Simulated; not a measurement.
# BN: convergence and cost

The task, for BN: test the fraction of exact exchange in PBE0, then test the k mesh of PBE0.

Computed with an electronic-structure code (DFT PBE, scalar-relativistic, plane waves, PAW for the base; runs at other levels say so in their headings and inputs, unless a step's input says otherwise).

1 further run of the same task is left out (set aside as unsound or not needed).

## Step 1: Starting point

The structure is orthorhombic, space group Fmm2 (No. 42). The conventional cell has a = 2.503 Å, b = 6.991 Å, c = 4.332 Å, α = 90.00°, β = 90.00°, γ = 90.00°. B (site symmetry mm2) has 3 N at 1.44 Å as nearest neighbours. N (site symmetry mm2) is surrounded by 3 B at 1.44 Å.

Coordinates:

```
B N
1.0
     0.00000    3.49532    2.16609
     1.25163    0.00000    2.16609
     1.25163    3.49532    0.00000
B N
1 1
Direct
  0.00005 0.00005 0.99995
  0.66665 0.66665 0.33335
```

Source of the structure: the Materials Project (structure only). It is taken as it stands there.

## Step 2: The base run, which the others are set against

input.yaml

```yaml
crystal:
  lattice:
    - [0.0, 3.49531583, 2.16609124]
    - [1.2516321, 0.0, 2.16609124]
    - [1.2516321, 3.49531583, 0.0]
  atoms:
    - { symbol: B, position: [4.865e-05, 4.865e-05, 0.99995135] }
    - { symbol: "N", position: [0.66665134, 0.66665134, 0.33334866] }
basis:
  ecutwfc: 420
kpoints:
  mp_grid: { grid: [12, 12, 12] }
hamiltonian:
  xc: pbe
scf:
  occupations: { method: gaussian, width: 0.02 }
output:
  forces: true
  stress: true
  eigenvalues: true
  populations: true
  write_density: true
  write_potential: true
  elf: true
  volumetric_format: npy
```

It was run beforehand and gave: -271.2070 eV/atom at zero smearing, pressure 3.23 GPa, largest force 0.010 eV/Å, gap on the mesh 3.85 eV, in 6 SCF cycles and 5.6 s.

## Step 3: Fraction of exact exchange in PBE0 set to 0.1

Edit input.yaml of step 2 so:

```diff
@@ -11,5 +11,5 @@
 kpoints:
-  mp_grid: { grid: [12, 12, 12] }
+  mp_grid: { grid: [8, 8, 8] }
 hamiltonian:
-  xc: pbe
+  xc: { preset: pbe0, exx: 0.1 }
 scf:
@@ -20,6 +20 @@
   eigenvalues: true
-  populations: true
-  write_density: true
-  write_potential: true
-  elf: true
-  volumetric_format: npy
```

On the command line:

```
dft run input.yaml --threads 1 --pin off --max-ram 2560MiB --backend cpu --events-out ev --progress --plain --runs-dir out
```

The program printed:

```text
Warning: output.stress: scf.convergence.dr2_threshold = 1e-7 eV (the SCF's general default) is looser than the 2e-10 eV advised for a printed stress (1e-10 eV for each atom of the cell: 2). What an SCF threshold leaves in a stress goes as its square root, and in the free energy as the threshold itself, and one threshold admits the most on a small cell: of the crystals measured, under no hybrid functional and no lock of the moments, on runs that ended without the residual-converged pass, on stresses that held no estimate of that error, the worst erred by over 100 MPa in a component at 1e-7 eV an atom and by under 5 at 1e-10. Set scf.convergence.dr2_threshold to 2e-10 eV or tighter. The threshold is an SCF's pass mark: one that does not reach it within its budget of iterations ends unconverged, or closes short of it on a stop that the run arms, and scf.convergence.dr2_threshold's page says what that costs each kind of run
Warning: output.stress: scf.exx.energy_threshold = 1e-6 eV is looser than the 2e-8 eV advised for a stress under a hybrid functional (1e-8 eV for each atom of the cell: 2). Every SCF of the exchange loop can meet its threshold on dr2 while the loop round them stops early: no threshold on dr2 bounds what that leaves in the stress. Set scf.exx.energy_threshold to 2e-8 eV or tighter. The threshold is the loop's pass mark: a loop that does not reach it within its budget of cycles ends unconverged, and scf.exx.energy_threshold's page has the law
Warning: RAYON_NUM_THREADS=1 ignored (pool sized by the plan → 1); use --threads N
Engine: dft, x86_64-unknown-linux-gnu
Pseudopotentials: kind: paw
Pseudopotential: B, paw, valence charge 3, recommended cutoff 420 eV (normal), B.paw
Pseudopotential: N, paw, valence charge 5, recommended cutoff 420 eV (normal), N.paw
Functional definition: unnamed
  parameter a_1 = 0.1
  exchange = (1 - a_1)*pbe_x + a_1*exact_x
  correlation = pbe_c
Crystal: 2 atoms, lattice volume = 18.953 Å³
Basis set: ecut = 420 eV, 365 PW (Γ), exchange–correlation on 60×36×50 points (8 copies of the dense FFT grid, shifted against one another)
Bands: 8, of which v1, the nominal top of the filled ones, is band 4 counted from 1 (3 counted from 0)
Symmetry: 4 space group operations
Space group: Fmm2 (ITA 42), of the structure as read, at distance tolerance 2.7e-5 Å
k-points: 95 of 512 (time reversal used)
Non-local potential: B, projectors of the file, l = 0: 2, l = 1: 2, l = 2: 1
Non-local potential: N, projectors of the file, l = 0: 2, l = 1: 2, l = 2: 1
PAW form: soft (Blöchl's): semilocal exchange-correlation on the pseudo side does not see the compensation charge
PAW frozen core: B, regenerated for the run's functional, and the local potential with it (the file was generated under x = pbe(κ = 0.804, μ = 0.2195149727645171), c = pbe(β = 0.06672455060314922))
PAW frozen core: N, regenerated for the run's functional, and the local potential with it (the file was generated under x = pbe(κ = 0.804, μ = 0.2195149727645171), c = pbe(β = 0.06672455060314922))
PAW one-centre angular grid: B, 110 points (default); XC on 64 Gauss nodes
PAW one-centre angular grid: N, 110 points (default); XC on 64 Gauss nodes
Initial density: superposition of atomic densities (neutral atoms: chi_scale 0, normalization atom), corrected by the library's trained network
Initial wavefunctions: pseudopotential atomic-orbital guess
Functional: x = pbe(κ = 0.804, μ = 0.2195149727645171), c = pbe(β = 0.06672455060314922), warm-up for x = 0.9 pbe(κ = 0.804, μ = 0.2195149727645171) + 0.1 exact, c = pbe(β = 0.06672455060314922)
SCF iter   1: F=—  HF=-542.412903 eV  |F-HF|=—  |Δ(HF+E_count)|=         —  Δρ=1.92e-3  dr2=2.66e-4  ethr=1.77e-3  ⟨swp⟩=2.1  Hψ=5295  notcnv=0
preconditioner: auto → none  [insulator: Δε(μ)=3.815 eV  Ē_g=18.469 eV  σ=0.020 eV  W_gap=1.00  n_scr=2 (ndim 8)  ℏωp=24.1 eV  f_vac=0.044  D(μ)=0.00/eV (n_scr^D=0)]
SCF iter   2: F=-542.413656 eV  HF=-542.413455 eV  |F-HF|=2.01e-4  |Δ(HF+E_count)|=   5.52e-4  Δρ=8.48e-4  dr2=3.43e-5  ethr=3.33e-6  ⟨swp⟩=3.4  Hψ=1838  notcnv=0  defer=6
SCF 1 stopped early in 2 iterations: F = -542.413656 eV  dr2 = 3.43e-5
Initial density: handed on by an earlier stage of this run
Initial wavefunctions: those handed on with the density
Functional: x = 0.9 pbe(κ = 0.804, μ = 0.2195149727645171) + 0.1 exact, c = pbe(β = 0.06672455060314922)
Frozen-core exchange: fock
SCF iter   1: F=—  HF=-542.495838 eV  |F-HF|=—  |Δ(HF+E_count)|=         —  Δρ=3.36e-3  dr2=1.56e-3  ethr=4.29e-6  ⟨swp⟩=6.1  Hψ=3416  notcnv=0
preconditioner: auto → none  [insulator: Δε(μ)=4.615 eV  Ē_g=19.739 eV  σ=0.020 eV  W_gap=1.00  n_scr=2 (ndim 8)  ℏωp=24.1 eV  f_vac=0.042  D(μ)=0.00/eV (n_scr^D=0)]
SCF iter   2: F=—  HF=-542.495573 eV  |F-HF|=—  |Δ(HF+E_count)|=   2.65e-4  Δρ=1.63e-3  dr2=2.03e-4  ethr=4.29e-6  ⟨swp⟩=3.0  Hψ=1910  notcnv=0
SCF iter   3: F=—  HF=-542.496072 eV  |F-HF|=—  |Δ(HF+E_count)|=   4.99e-4  Δρ=6.92e-4  dr2=6.78e-5  ethr=2.24e-6  ⟨swp⟩=2.1  Hψ=1181  notcnv=0  defer=4
iter 4 solved again at ethr=1.70e-8 eV; its pass at ethr=8.40e-7 eV (dr2=1.36e-6 eV) is discarded
SCF iter   4: F=—  HF=-542.496063 eV  |F-HF|=—  |Δ(HF+E_count)|=   9.01e-6  Δρ=1.17e-4  dr2=1.67e-6  ethr=1.70e-8  ⟨swp⟩=3.2  Hψ=2746  notcnv=0  defer=1
SCF iter   5: F=—  HF=-542.496066 eV  |F-HF|=—  |Δ(HF+E_count)|=   3.36e-6  Δρ=4.54e-5  dr2=3.33e-7  ethr=1.56e-8  ⟨swp⟩=2.1  Hψ=1191  notcnv=0  defer=2
SCF iter   6: F=-542.496066 eV  HF=-542.496066 eV  |F-HF|=2.15e-8  |Δ(HF+E_count)|=   6.67e-8  Δρ=1.70e-5  dr2=8.06e-8  ethr=3.73e-9  ⟨swp⟩=3.1  Hψ=1643  notcnv=0  defer=2
SCF 2 converged in 6 iterations: F = -542.496066 eV  dr2 = 8.06e-8
  Residual-converged pass: ⟨swp⟩=3.0  Hψ=1391  notcnv=0  max |occ|·‖R‖ = 6.6e-6 eV (tolerance 6.7e-6 eV)  dr2=8.12e-8  dr2_onsite=2.06e-9  max |Δocc| = 0.0e0
hybrid outer 1: dexx = +2.852e-4 eV, tail = 2.93e-7 eV
Frozen-core exchange: fock
SCF iter   1: F=—  HF=-542.496070 eV  |F-HF|=—  |Δ(HF+E_count)|=         —  Δρ=2.15e-5  dr2=6.91e-8  ethr=1.83e-8  ⟨swp⟩=4.7  Hψ=2110  notcnv=0
preconditioner: auto → none  [insulator: Δε(μ)=4.603 eV  Ē_g=19.735 eV  σ=0.020 eV  W_gap=1.00  n_scr=2 (ndim 8)  ℏωp=24.1 eV  f_vac=0.043  D(μ)=0.00/eV (n_scr^D=0)]
SCF iter   2: F=—  HF=-542.496070 eV  |F-HF|=—  |Δ(HF+E_count)|=   1.58e-8  Δρ=4.75e-6  dr2=4.31e-9  ethr=8.48e-10  ⟨swp⟩=3.0  Hψ=1427  notcnv=0
SCF iter   3: F=-542.496070 eV  HF=-542.496070 eV  |F-HF|=1.18e-11  |Δ(HF+E_count)|=  9.14e-10  Δρ=1.36e-6  dr2=3.62e-10  ethr=3.75e-11  ⟨swp⟩=2.3  Hψ=1172  notcnv=0
SCF 3 converged in 3 iterations: F = -542.496070 eV  dr2 = 3.62e-10
  Residual-converged pass: ⟨swp⟩=3.2  Hψ=1538  notcnv=0  max |occ|·‖R‖ = 4.4e-7 eV (tolerance 4.4e-7 eV)  dr2=3.47e-10  dr2_onsite=1.61e-11  max |Δocc| = 0.0e0
hybrid outer 2: dexx = +2.389e-9 eV, tail = 7.68e-10 eV, Δε = 2.36e-4 eV (about 1.43e-5 eV left of the loop's levels), ΔF = 5.09e-7 eV/Å (tail 7.86e-7)
hybrid SCF converged: 2 outer / 9 inner (+2 warm-up), last move |dexx| = 2.39e-9 eV, tail = 7.68e-10 eV
Stability not checked: this state was not tested for a lower state beside it, because the functional holds exact exchange (a hybrid, or Hartree-Fock), whose exchange loop this test does not read (fock_operator; see scf.lower_state_search)
Free energy (F): -542.496070 eV
Frozen-core exchange: fock
Harris-Foulkes:  -542.496070 eV  (|F-HF|=1.18e-11)
Internal energy: -542.496070 eV  (E = F + TS)
E sigma→0 (E₀):  -542.496070 eV
Fermi energy:    6.198195 eV
--- Per-component energies (eV) ---
  E_band       = -29.465367
  E_kinetic    = 183.469752
  E_local      = -373.218308  (includes V_loc(G=0)·N_el)
  E_nonlocal   = 57.454567
  E_hartree    = 123.195252
  E_xc         = -83.916887
  E_vxc        = -104.087097  (∫ρ·V_xc dr)
  E_exx        = -9.066248  (= α·E_x^exact, valence–valence)
  E_paw        = -206.116826  (= ΣΔE_a)
  E_vpaw       = -21.342408  (= ΣTr[D̂ρ^β])
  E_aug_tail   = 0.000100  (compensation charges beyond the density's cutoff)
  E_ewald      = -234.283781
  E_core_change = -0.013691  (= ΣΔE_core)
  E_smearing   = -0.000000  (= −TS)
  E_closure    = -0.000000  (closes the sum)
  Σ components = -542.496070   (vs F -542.496070, Δ=-1.14e-13)
--- Forces (eV/Å), atoms counted from 1 ---
  atom   1  B     -0.00000000     0.00000000     0.00967514
  atom   2  N      0.00000000    -0.00000000    -0.00967639
  max |Σ_I F_I| component: 1.25e-6 eV/Å
--- Stress (GPa, compression-positive) ---
        1.095230       0.000000       0.000000
        0.000000       1.570707      -0.000000
        0.000000      -0.000000       1.123570
  P = ⅓ Tr σ = 1.2632 GPa (12.632 kbar)
--- Band table (eV; the first three rows and the last of 95) ---
  k-point 0: bands = ["-14.7448", "-0.8047", "2.3334", "2.3413", "9.4639", "16.3994", "16.4623", "18.0378"]
  k-point 1: bands = ["-14.4245", "-0.4864", "1.1028", "1.7735", "10.1529", "16.2575", "16.9361", "17.7415"]
  k-point 2: bands = ["-13.5113", "-1.5675", "0.4676", "0.6605", "11.7547", "14.3741", "16.0039", "21.0106"]
  k-point 94: bands = ["-11.4964", "-5.6077", "-0.5610", "3.3276", "10.5313", "14.1797", "16.9463", "18.4314"]
```

It took 54 s on 1 thread of Intel Xeon at 2.70GHz, shared host; peak memory 1.3 GiB.

Result: -271.2480 eV/atom at zero smearing, pressure 1.26 GPa, largest force 0.010 eV/Å and a gap of 4.60 eV on the mesh.

## Step 4: Fraction of exact exchange in PBE0: 0.15

Edit input.yaml of step 3 so:

```diff
@@ -13,3 +13,3 @@
 hamiltonian:
-  xc: { preset: pbe0, exx: 0.1 }
+  xc: { preset: pbe0, exx: 0.15 }
 scf:
```

On the command line:

```
dft run input.yaml --threads 1 --pin off --max-ram 2560MiB --backend cpu --events-out ev --progress --plain --runs-dir out
```

The program printed:

```text
Warning: output.stress: scf.convergence.dr2_threshold = 1e-7 eV (the SCF's general default) is looser than the 2e-10 eV advised for a printed stress (1e-10 eV for each atom of the cell: 2). What an SCF threshold leaves in a stress goes as its square root, and in the free energy as the threshold itself, and one threshold admits the most on a small cell: of the crystals measured, under no hybrid functional and no lock of the moments, on runs that ended without the residual-converged pass, on stresses that held no estimate of that error, the worst erred by over 100 MPa in a component at 1e-7 eV an atom and by under 5 at 1e-10. Set scf.convergence.dr2_threshold to 2e-10 eV or tighter. The threshold is an SCF's pass mark: one that does not reach it within its budget of iterations ends unconverged, or closes short of it on a stop that the run arms, and scf.convergence.dr2_threshold's page says what that costs each kind of run
Warning: output.stress: scf.exx.energy_threshold = 1e-6 eV is looser than the 2e-8 eV advised for a stress under a hybrid functional (1e-8 eV for each atom of the cell: 2). Every SCF of the exchange loop can meet its threshold on dr2 while the loop round them stops early: no threshold on dr2 bounds what that leaves in the stress. Set scf.exx.energy_threshold to 2e-8 eV or tighter. The threshold is the loop's pass mark: a loop that does not reach it within its budget of cycles ends unconverged, and scf.exx.energy_threshold's page has the law
Warning: RAYON_NUM_THREADS=1 ignored (pool sized by the plan → 1); use --threads N
[... 5 set-up lines as earlier in the session ...]
  parameter a_1 = 0.15
[... 2 set-up lines as earlier in the session ...]
Crystal: 2 atoms, lattice volume = 18.953 Å³
Basis set: ecut = 420 eV, 365 PW (Γ), exchange–correlation on 60×36×50 points (8 copies of the dense FFT grid, shifted against one another)
Bands: 8, of which v1, the nominal top of the filled ones, is band 4 counted from 1 (3 counted from 0)
[... 2 set-up lines as earlier in the session ...]
k-points: 95 of 512 (time reversal used)
[... 9 set-up lines as earlier in the session ...]
Functional: x = pbe(κ = 0.804, μ = 0.2195149727645171), c = pbe(β = 0.06672455060314922), warm-up for x = 0.85 pbe(κ = 0.804, μ = 0.2195149727645171) + 0.15 exact, c = pbe(β = 0.06672455060314922)
SCF iter   1: F=—  HF=-542.412626 eV  |F-HF|=—  |Δ(HF+E_count)|=         —  Δρ=1.93e-3  dr2=2.73e-4  ethr=1.77e-3  ⟨swp⟩=2.1  Hψ=5295  notcnv=0
preconditioner: auto → none  [insulator: Δε(μ)=3.815 eV  Ē_g=18.469 eV  σ=0.020 eV  W_gap=1.00  n_scr=2 (ndim 8)  ℏωp=24.1 eV  f_vac=0.044  D(μ)=0.00/eV (n_scr^D=0)]
SCF iter   2: F=-542.413377 eV  HF=-542.413176 eV  |F-HF|=2.01e-4  |Δ(HF+E_count)|=   5.50e-4  Δρ=8.50e-4  dr2=3.49e-5  ethr=3.42e-6  ⟨swp⟩=3.4  Hψ=1836  notcnv=0  defer=6
SCF 1 stopped early in 2 iterations: F = -542.413377 eV  dr2 = 3.49e-5
[... 2 set-up lines as earlier in the session ...]
Functional: x = 0.85 pbe(κ = 0.804, μ = 0.2195149727645171) + 0.15 exact, c = pbe(β = 0.06672455060314922)
Frozen-core exchange: fock
SCF iter   1: F=—  HF=-542.540498 eV  |F-HF|=—  |Δ(HF+E_count)|=         —  Δρ=4.75e-3  dr2=3.04e-3  ethr=4.37e-6  ⟨swp⟩=6.3  Hψ=3514  notcnv=0
preconditioner: auto → none  [insulator: Δε(μ)=5.005 eV  Ē_g=20.369 eV  σ=0.020 eV  W_gap=1.00  n_scr=2 (ndim 8)  ℏωp=24.1 eV  f_vac=0.042  D(μ)=0.00/eV (n_scr^D=0)]
SCF iter   2: F=—  HF=-542.539748 eV  |F-HF|=—  |Δ(HF+E_count)|=   7.50e-4  Δρ=2.27e-3  dr2=4.55e-4  ethr=4.37e-6  ⟨swp⟩=3.0  Hψ=1963  notcnv=0
SCF iter   3: F=—  HF=-542.540919 eV  |F-HF|=—  |Δ(HF+E_count)|=   1.17e-3  Δρ=1.08e-3  dr2=1.79e-4  ethr=4.37e-6  ⟨swp⟩=2.8  Hψ=1307  notcnv=0  defer=12
iter 4 solved again at ethr=1.85e-8 eV; its pass at ethr=2.19e-6 eV (dr2=1.48e-6 eV) is discarded
SCF iter   4: F=—  HF=-542.540876 eV  |F-HF|=—  |Δ(HF+E_count)|=   4.36e-5  Δρ=1.40e-4  dr2=4.00e-6  ethr=1.85e-8  ⟨swp⟩=3.5  Hψ=3030  notcnv=0  defer=1
SCF iter   5: F=—  HF=-542.540890 eV  |F-HF|=—  |Δ(HF+E_count)|=   1.42e-5  Δρ=1.32e-4  dr2=2.92e-6  ethr=1.85e-8  ⟨swp⟩=3.0  Hψ=1365  notcnv=0  defer=2
SCF iter   6: F=-542.540889 eV  HF=-542.540889 eV  |F-HF|=8.75e-8  |Δ(HF+E_count)|=   7.87e-7  Δρ=3.05e-5  dr2=3.22e-7  ethr=1.85e-8  ⟨swp⟩=3.0  Hψ=1507  notcnv=0
SCF 2 stopped early in 6 iterations: F = -542.540889 eV  dr2 = 3.22e-7
  Residual-converged pass: ⟨swp⟩=3.3  Hψ=1551  notcnv=0  max |occ|·‖R‖ = 6.1e-6 eV (tolerance 6.7e-6 eV)  dr2=3.23e-7  dr2_onsite=5.42e-9  max |Δocc| = 0.0e0
hybrid outer 1: dexx = +9.511e-4 eV, tail = 1.34e-6 eV
Frozen-core exchange: fock
SCF iter   1: F=—  HF=-542.540902 eV  |F-HF|=—  |Δ(HF+E_count)|=         —  Δρ=1.84e-5  dr2=2.44e-8  ethr=8.34e-8  ⟨swp⟩=4.2  Hψ=1969  notcnv=0
preconditioner: auto → none  [insulator: Δε(μ)=4.996 eV  Ē_g=20.365 eV  σ=0.020 eV  W_gap=1.00  n_scr=2 (ndim 8)  ℏωp=24.1 eV  f_vac=0.044  D(μ)=0.00/eV (n_scr^D=0)]
SCF iter   2: F=—  HF=-542.540902 eV  |F-HF|=—  |Δ(HF+E_count)|=   2.25e-8  Δρ=1.03e-5  dr2=9.74e-9  ethr=2.65e-10  ⟨swp⟩=3.3  Hψ=1551  notcnv=0  defer=3
SCF iter   3: F=-542.540902 eV  HF=-542.540902 eV  |F-HF|=3.59e-10  |Δ(HF+E_count)|=  7.92e-10  Δρ=2.90e-6  dr2=3.80e-10  ethr=1.07e-10  ⟨swp⟩=2.2  Hψ=1184  notcnv=0  defer=7
SCF 3 converged in 3 iterations: F = -542.540902 eV  dr2 = 3.80e-10
  Residual-converged pass: ⟨swp⟩=3.9  Hψ=1680  notcnv=0  max |occ|·‖R‖ = 4.4e-7 eV (tolerance 4.4e-7 eV)  dr2=3.53e-10  dr2_onsite=7.78e-11  max |Δocc| = 0.0e0
hybrid outer 2: dexx = +2.205e-8 eV, tail = 1.07e-9 eV, Δε = 5.24e-4 eV (about 1.67e-5 eV left of the loop's levels), ΔF = 6.75e-5 eV/Å (tail 1.00e-4)
hybrid SCF converged: 2 outer / 9 inner (+2 warm-up), last move |dexx| = 2.21e-8 eV, tail = 1.07e-9 eV
Stability not checked: this state was not tested for a lower state beside it, because the functional holds exact exchange (a hybrid, or Hartree-Fock), whose exchange loop this test does not read (fock_operator; see scf.lower_state_search)
Free energy (F): -542.540902 eV
Frozen-core exchange: fock
Harris-Foulkes:  -542.540902 eV  (|F-HF|=3.59e-10)
Internal energy: -542.540902 eV  (E = F + TS)
E sigma→0 (E₀):  -542.540902 eV
Fermi energy:    6.159883 eV
--- Per-component energies (eV) ---
  E_band       = -32.618742
  E_kinetic    = 183.476910
  E_local      = -373.049476  (includes V_loc(G=0)·N_el)
  E_nonlocal   = 57.262529
  E_hartree    = 123.213633
  E_xc         = -79.766728
  E_vxc        = -98.928470  (∫ρ·V_xc dr)
  E_exx        = -13.607782  (= α·E_x^exact, valence–valence)
  E_paw        = -205.765773  (= ΣΔE_a)
  E_vpaw       = -20.592030  (= ΣTr[D̂ρ^β])
  E_aug_tail   = 0.000100  (compensation charges beyond the density's cutoff)
  E_ewald      = -234.283781
  E_core_change = -0.020533  (= ΣΔE_core)
  E_smearing   = -0.000000  (= −TS)
  E_closure    = -0.000001  (closes the sum)
  Σ components = -542.540902   (vs F -542.540902, Δ=0.00e0)
--- Forces (eV/Å), atoms counted from 1 ---
  atom   1  B     -0.00000000     0.00000000     0.00970536
  atom   2  N      0.00000000    -0.00000000    -0.00970575
  max |Σ_I F_I| component: 3.93e-7 eV/Å
--- Stress (GPa, compression-positive) ---
       -0.297297       0.000000       0.000000
        0.000000       1.480756      -0.000000
        0.000000      -0.000000      -0.275836
  P = ⅓ Tr σ = 0.3025 GPa (3.025 kbar)
--- Band table (eV; the first three rows and the last of 95) ---
  k-point 0: bands = ["-15.3509", "-1.1331", "2.0419", "2.0500", "9.5984", "16.6648", "16.7294", "18.4084"]
  k-point 1: bands = ["-15.0253", "-0.8077", "0.7910", "1.4737", "10.2923", "16.5128", "17.2778", "18.0258"]
  k-point 2: bands = ["-14.0973", "-1.9274", "0.1672", "0.3424", "11.9158", "14.6495", "16.2397", "21.3412"]
  k-point 94: bands = ["-12.0507", "-6.0381", "-0.9002", "3.0821", "10.7466", "14.3965", "17.1304", "18.6243"]
```

Wall time 49 s (1 thread of Intel Xeon at 2.70GHz, shared host); peak memory 1.3 GiB.

Read-out: -271.2705 eV/atom at zero smearing, pressure 0.30 GPa, largest force 0.010 eV/Å and a gap of 5.00 eV on the mesh.

[end of part 1 of 4]
